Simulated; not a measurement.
**C3HF5: one molecule under many settings**

How do the results and run time of C3HF5 respond when the settings are drawn wide?

Method: the settings change from run to run; program: unnamed code, Gaussian basis.

### 1 The geometry

The geometry comes from an earlier relaxation with PBE0-D4 in a triple-zeta def2 set; it is a stationary point, not always the lowest conformer.

SMILES `FC(F)=CC(F)(F)F`, 9 atoms, charge 0, spin multiplicity 1.

Atoms are counted from 1 here; the program's logs count them from 0.

Bond lengths: F1–C2 1.301 Å, C2–F3 1.308 Å, C2–C4 1.320 Å, C4–C5 1.485 Å, C4–H9 1.080 Å, C5–F6 1.342 Å, C5–F7 1.332 Å, C5–F8 1.342 Å. Angles: F1–C2–F3 110.2°, F1–C2–C4 127.1°, F3–C2–C4 122.7°, C2–C4–C5 125.8°, C2–C4–H9 117.9°, C5–C4–H9 116.4°, C4–C5–F6 110.7°, C4–C5–F7 113.7°, C4–C5–F8 110.6°, F6–C5–F7 107.5°, F6–C5–F8 106.5°, F7–C5–F8 107.5°.

### 2 wB97X/x2c-TZVPPall

Set apart from the defaults: coordinates scaled by 0.96.

Input file in.yaml:

```yaml
crystal:
  periodic: [false, false, false]
  atoms:
    - {symbol: F, position_ang: [0.320808, -1.974281, -0.305952]}
    - {symbol: C, position_ang: [0.576942, -1.075249, 0.521880]}
    - {symbol: F, position_ang: [1.244334, -1.542971, 1.476858]}
    - {symbol: C, position_ang: [0.237200, 0.144057, 0.455512]}
    - {symbol: C, position_ang: [-0.518048, 0.742667, -0.594907]}
    - {symbol: F, position_ang: [-1.608632, 1.253813, -0.137537]}
    - {symbol: F, position_ang: [-0.836871, -0.072747, -1.526984]}
    - {symbol: F, position_ang: [0.141125, 1.709334, -1.134005]}
    - {symbol: H, position_ang: [0.528102, 0.770928, 1.228719]}
basis:
  gaussian: {orbitals: x2c-TZVPPall}
hamiltonian: {xc: {name: wB97X}}
```

Started as:

```sh
> dft run in.yaml --threads 4 --pin off --events-out ev --progress --plain --max-ram 11315MiB
```

Log:

```text
Functional definition: wB97X
  name "wB97X"
  cite "Chai & Head-Gordon, J. Chem. Phys. 128, 084106 (2008) doi:10.1063/1.2834918"
  cite "Becke, J. Chem. Phys. 107, 8554 (1997) doi:10.1063/1.475007"
  parameter omega = 0.3/bohr
  parameter cx = 0.157706
  parameter cx1 = 0.726479
  parameter cx2 = 1.04760
  parameter cx3 = -5.70635
  parameter cx4 = 13.2794
  parameter css1 = -4.33879
  parameter css2 = 18.2308
  parameter css3 = -31.7430
  parameter css4 = 17.2901
  parameter cos1 = 2.37031
  parameter cos2 = -11.3995
  parameter cos3 = 6.58405
  parameter cos4 = -3.78132
  # The coefficients of nought are those of the uniform gas.
  exchange = spin_sum(e_x_unif_sr(omega)*poly(b97_u_x, 1 - cx, cx1, cx2, cx3, cx4)) + cx*exact_x_sr(omega)
      + exact_x_lr(omega)
  correlation = spin_sum(e_c_pw_same_spin*poly(b97_u_same, 1, css1, css2, css3, css4))
      + integral(e_c_pw_opposite_spin*poly(b97_u_opposite, 1, cos1, cos2, cos3, cos4))
1379 factors; their error is unknown
273 factors; integrals over basis functions are off by at most 4.1e-6 eV
mean field evaluation 1: about -16721.8986 eV, gradient 5.8e1 eV
mean field evaluation 2: about -16723.8277 eV, gradient 5.0e1 eV
mean field evaluation 4: about -16727.0731 eV, gradient 1.9e0 eV
mean field evaluation 8: about -16727.0729 eV, gradient 4.8e-2 eV
mean field evaluation 16: about -16727.0983 eV, gradient 3.9e-4 eV
mean field -16727.09830562 eV, -614.7095246971 hartree, gradient 3.3e-5 eV, S^2 0.000000; 0 other end points of the search recorded, 0 dependent functions left out
reference -16727.09828399 eV, -614.7095239022 hartree; 32, 32 occupied and 230, 230 virtual orbitals, 1379 factors
Total energy: -16727.09828399 eV, -614.7095239022 hartree
Relativity: scalar
```

Run time: 8 s. Hardware: 4 threads of Arm Neoverse V1, shared host; peak memory 0.67 GiB.

### 3 r2SCAN0/pcseg-2

Set apart from the defaults: coordinates scaled by 0.92, a grid of angular degree 23, D4 dispersion.

Input file in.yaml:

```yaml
crystal:
  periodic: [false, false, false]
  atoms:
    - {symbol: F, position_ang: [0.307441, -1.892019, -0.293204]}
    - {symbol: C, position_ang: [0.552902, -1.030447, 0.500135]}
    - {symbol: F, position_ang: [1.192487, -1.478681, 1.415322]}
    - {symbol: C, position_ang: [0.227317, 0.138055, 0.436532]}
    - {symbol: C, position_ang: [-0.496462, 0.711723, -0.570120]}
    - {symbol: F, position_ang: [-1.541605, 1.201570, -0.131806]}
    - {symbol: F, position_ang: [-0.802002, -0.069716, -1.463359]}
    - {symbol: F, position_ang: [0.135245, 1.638112, -1.086755]}
    - {symbol: H, position_ang: [0.506098, 0.738806, 1.177522]}
basis:
  gaussian: {orbitals: pcseg-2, final_grid: {core_spheres: 8, valence_spheres: 7, degree: 23}}
hamiltonian: {xc: {name: r2SCAN0}, dispersion: d4}
output: {forces: true}
```

Same command.

Log:

```text
Functional definition: r2SCAN0
  name "r2SCAN0"
  cite "Bursch, Neugebauer, Ehlert & Grimme, J. Chem. Phys. 156, 134105 (2022) doi:10.1063/5.0086040"
  cite "Furness, Kaplan, Ning, Perdew & Sun, J. Phys. Chem. Lett. 11, 8208 (2020) doi:10.1021/acs.jpclett.0c02405"
  cite "Furness, Kaplan, Ning, Perdew & Sun, J. Phys. Chem. Lett. 11, 9248 (2020) doi:10.1021/acs.jpclett.0c03077"
  parent r2scan
  parameter a = 0.25
  parameter k0 = 0.174
  parameter k1 = 0.065
  parameter a1 = 4.9479
  exchange = (1 - a)*r2scan_x(k0 = k0, k1 = k1, a1 = a1) + a*exact_x
  correlation = r2scan_c
1307 factors; their error is unknown
mean field evaluation 1: about -16699.5464 eV, gradient 6.1e1 eV
mean field evaluation 2: about -16700.4670 eV, gradient 5.3e1 eV
mean field evaluation 4: about -16705.6266 eV, gradient 2.3e0 eV
mean field evaluation 8: about -16705.6296 eV, gradient 2.0e-2 eV
mean field evaluation 16: about -16705.6432 eV, gradient 5.2e-5 eV
mean field -16705.64319278 eV, -613.9210638429 hartree, gradient 5.2e-5 eV, S^2 0.000000; 0 other end points of the search recorded, 0 dependent functions left out
the calculation of the forces begins
reference -16705.64320008 eV, -613.9210641113 hartree; 32, 32 occupied and 222, 222 virtual orbitals, 1307 factors
Total energy: -16705.69562718 eV, -613.9229907719 hartree
Atom 0 at     0.307441    -1.892019    -0.293204 Å, force    -1.725539    -5.742773    -5.442184 eV/Å
Atom 1 at     0.552902    -1.030447     0.500135 Å, force     0.305167    -0.707025     0.223910 eV/Å
Atom 2 at     1.192487    -1.478681     1.415322 Å, force     4.261893    -2.886743     6.142374 eV/Å
Atom 3 at     0.227317     0.138055     0.436532 Å, force    -0.429489     3.909330     0.920751 eV/Å
Atom 4 at    -0.496462     0.711723    -0.570120 Å, force     0.989808    -0.559420     1.482403 eV/Å
Atom 5 at    -1.541605     1.201570    -0.131806 Å, force    -6.674786     3.041812     2.933318 eV/Å
Atom 6 at    -0.802002    -0.069716    -1.463359 Å, force    -1.946568    -5.221017    -5.803821 eV/Å
Atom 7 at     0.135245     1.638112    -1.086755 Å, force     4.176790     5.869758    -3.250632 eV/Å
Atom 8 at     0.506098     0.738806     1.177522 Å, force     1.042724     2.296077     2.793882 eV/Å
Dipole moment:     0.176553    -0.140794     0.245318 e Å
```

Run time: 4.3 s. Hardware: 4 threads of Arm Neoverse V1, shared host; peak memory 0.74 GiB.

Largest force 8.098 eV/Å, dipole 1.60 D.

### 4 PBE/def2-TZVPD

Set apart from the defaults: charge -1, multiplicity 2, D3(BJ) dispersion.

Input file in.yaml:

```yaml
crystal:
  periodic: [false, false, false]
  atoms:
    - {symbol: F, position_ang: [0.334175, -2.056543, -0.318700]}
    - {symbol: C, position_ang: [0.600981, -1.120051, 0.543625]}
    - {symbol: F, position_ang: [1.296181, -1.607262, 1.538394]}
    - {symbol: C, position_ang: [0.247084, 0.150059, 0.474492]}
    - {symbol: C, position_ang: [-0.539633, 0.773612, -0.619695]}
    - {symbol: F, position_ang: [-1.675658, 1.306055, -0.143267]}
    - {symbol: F, position_ang: [-0.871741, -0.075778, -1.590608]}
    - {symbol: F, position_ang: [0.147005, 1.780556, -1.181256]}
    - {symbol: H, position_ang: [0.550106, 0.803050, 1.279915]}
basis:
  gaussian: {orbitals: def2-TZVPD}
total_charge: -1
magnetization: {spin_polarized: true, initial_magnetization: 1}
hamiltonian: {xc: {name: PBE}, dispersion: d3bj}
```

The command is unchanged.

Log:

```text
Functional definition: PBE
  name "PBE"
  cite "Perdew, Burke & Ernzerhof, Phys. Rev. Lett. 77, 3865 (1996) doi:10.1103/PhysRevLett.77.3865"
  parent pbe
  parameter kappa = 0.804
  parameter beta = 0.06672455060314922
  exchange = pbe_x(kappa = kappa, mu = beta*pi^2/3)
  correlation = pbe_c(beta = beta)
1558 factors; their error is unknown
mean field evaluation 1: about -16691.9644 eV, gradient 4.4e1 eV
mean field evaluation 2: about -16648.4271 eV, gradient 8.5e1 eV
mean field evaluation 4: about -16699.7615 eV, gradient 1.7e1 eV
mean field evaluation 8: about -16701.0921 eV, gradient 8.7e-1 eV
mean field evaluation 16: about -16701.0497 eV, gradient 2.1e-2 eV
mean field evaluation 32: about -16701.0497 eV, gradient 6.8e-5 eV
mean field evaluation 64: about -16700.9027 eV, gradient 3.9e0 eV
a density is far from that of the atoms, so the factors are made again for it
2197 factors; integrals over basis functions are off by at most 9.4e-4 eV
mean field -16701.04959670 eV, -613.7522523008 hartree, gradient 5.8e-6 eV, S^2 0.750087; 0 other end points of the search recorded, 0 dependent functions left out
reference -16701.04963576 eV, -613.7522537363 hartree; 33, 32 occupied and 287, 288 virtual orbitals, 2197 factors
Total energy: -16701.20731009 eV, -613.7580481608 hartree
```

It took 42 s on 4 threads of Arm Neoverse V1, shared host; peak memory 1.6 GiB.

⟨S²⟩ 0.750.

### 5 MP2/STO-3G

Set apart from the defaults: a point charge of 0.50 e beside it, relativity set to scalar, high accuracy, the search for lower states set to light.

Changes to in.yaml since step 4:

```diff
@@ -13,5 +13,6 @@
 basis:
-  gaussian: {orbitals: def2-TZVPD}
-total_charge: -1
-magnetization: {spin_polarized: true, initial_magnetization: 1}
-hamiltonian: {xc: {name: PBE}, dispersion: d3bj}
+  gaussian: {orbitals: STO-3G, point_charges: [{charge: 0.50, position_ang: [5.277, 0.860, 0.819]}]}
+hamiltonian: {xc: {name: HF}, pseudopotentials: {relativity: scalar}}
+correlation: {method: mp2}
+accuracy: high
+scf: {lower_state_search: light}
```

Same command.

Log:

```text
Functional definition: HF
  name "HF"
  cite "Fock, Z. Phys. 61, 126 (1930) doi:10.1007/BF01340294"
  parent pbe
  exchange = exact_x
  correlation = 0
891 factors; integrals over basis functions are off by at most 3.8e-9 eV
mean field evaluation 1: about -16408.9929 eV, gradient 4.7e1 eV
mean field evaluation 2: about -16409.3448 eV, gradient 4.8e1 eV
mean field evaluation 4: about -16416.9476 eV, gradient 2.8e0 eV
mean field evaluation 8: about -16416.9870 eV, gradient 1.3e-4 eV
mean field -16416.98700549 eV, -603.3131446183 hartree, gradient 2.0e-8 eV, S^2 0.000000; 0 other end points of the search recorded, 0 dependent functions left out; unrestricted orbitals would lower it
mean field evaluation 16: about -16416.9824 eV, gradient 2.7e-1 eV
8 core orbitals not correlated: weight in the atoms' cores, before any rotation towards them, 1.000 or more for the frozen orbitals, at most 0.000 for the correlated occupied ones
reference -16416.98700549 eV, -603.3131446183 hartree; 24, 24 occupied and 9, 9 virtual orbitals, 891 factors
second order -6.44637137 eV of doubles, -0.00000000 eV of singles
Total energy: -16423.43337686 eV, -603.5500443968 hartree
Relativity: scalar
```

It took 0.3 s on 4 threads of Arm Neoverse V1, shared host.

### 6 PBE/def2-TZVPD

Set apart from the defaults: atoms shaken by 0.08 Å, D4 dispersion.

Input file in.yaml:

```yaml
crystal:
  periodic: [false, false, false]
  atoms:
    - {symbol: F, position_ang: [0.291693, -2.030678, -0.297461]}
    - {symbol: C, position_ang: [0.583152, -1.243733, 0.521765]}
    - {symbol: F, position_ang: [1.289119, -1.559350, 1.517599]}
    - {symbol: C, position_ang: [0.048513, 0.186018, 0.434499]}
    - {symbol: C, position_ang: [-0.528337, 0.744616, -0.562730]}
    - {symbol: F, position_ang: [-1.802913, 1.310270, -0.090426]}
    - {symbol: F, position_ang: [-0.763413, 0.032379, -1.503831]}
    - {symbol: F, position_ang: [-0.001390, 1.781112, -1.210916]}
    - {symbol: H, position_ang: [0.583735, 0.979325, 1.270194]}
basis:
  gaussian: {orbitals: def2-TZVPD}
hamiltonian: {xc: {name: PBE}, dispersion: d4}
output: {forces: true}
```

Launched as before.

Log:

```text
Functional definition: PBE
  name "PBE"
  cite "Perdew, Burke & Ernzerhof, Phys. Rev. Lett. 77, 3865 (1996) doi:10.1103/PhysRevLett.77.3865"
  parent pbe
  parameter kappa = 0.804
  parameter beta = 0.06672455060314922
  exchange = pbe_x(kappa = kappa, mu = beta*pi^2/3)
  correlation = pbe_c(beta = beta)
1558 factors; their error is unknown
mean field evaluation 1: about -16687.7221 eV, gradient 7.2e1 eV
mean field evaluation 2: about -16653.3136 eV, gradient 1.3e2 eV
mean field evaluation 4: about -16698.0242 eV, gradient 1.1e1 eV
mean field evaluation 8: about -16698.2460 eV, gradient 1.9e-1 eV
mean field evaluation 16: about -16698.2195 eV, gradient 1.7e-3 eV
mean field -16698.21946910 eV, -613.6482470296 hartree, gradient 2.1e-5 eV, S^2 0.000000; 0 other end points of the search recorded, 0 dependent functions left out
the calculation of the forces begins
reference -16698.21953396 eV, -613.6482494132 hartree; 32, 32 occupied and 288, 288 virtual orbitals, 1558 factors
Total energy: -16698.39472893 eV, -613.6546877095 hartree
Atom 0 at     0.291693    -2.030678    -0.297461 Å, force    -1.617714    -7.221403    -5.687878 eV/Å
Atom 1 at     0.583152    -1.243733     0.521765 Å, force    -2.103436    13.771559     3.081813 eV/Å
Atom 2 at     1.289119    -1.559350     1.517599 Å, force     1.550400    -1.574483     1.914871 eV/Å
Atom 3 at     0.048513     0.186018     0.434499 Å, force     9.228844    -5.805308    11.033918 eV/Å
Atom 4 at    -0.528337     0.744616    -0.562730 Å, force    -4.420282     7.156130    -1.627437 eV/Å
Atom 5 at    -1.802913     1.310270    -0.090426 Å, force     0.076209    -0.073055    -0.071034 eV/Å
Atom 6 at    -0.763413     0.032379    -1.503831 Å, force    -3.102804    -7.185935    -6.898580 eV/Å
Atom 7 at    -0.001390     1.781112    -1.210916 Å, force     2.121641     3.425034     0.434518 eV/Å
Atom 8 at     0.583735     0.979325     1.270194 Å, force    -1.732860    -2.492540    -2.180192 eV/Å
Dipole moment:     0.489426    -0.644964     0.234031 e Å
```

It took 4.6 s on 4 threads of Arm Neoverse V1, shared host.

Largest force 15.512 eV/Å, dipole 4.05 D.

[end of part 1 of 2]
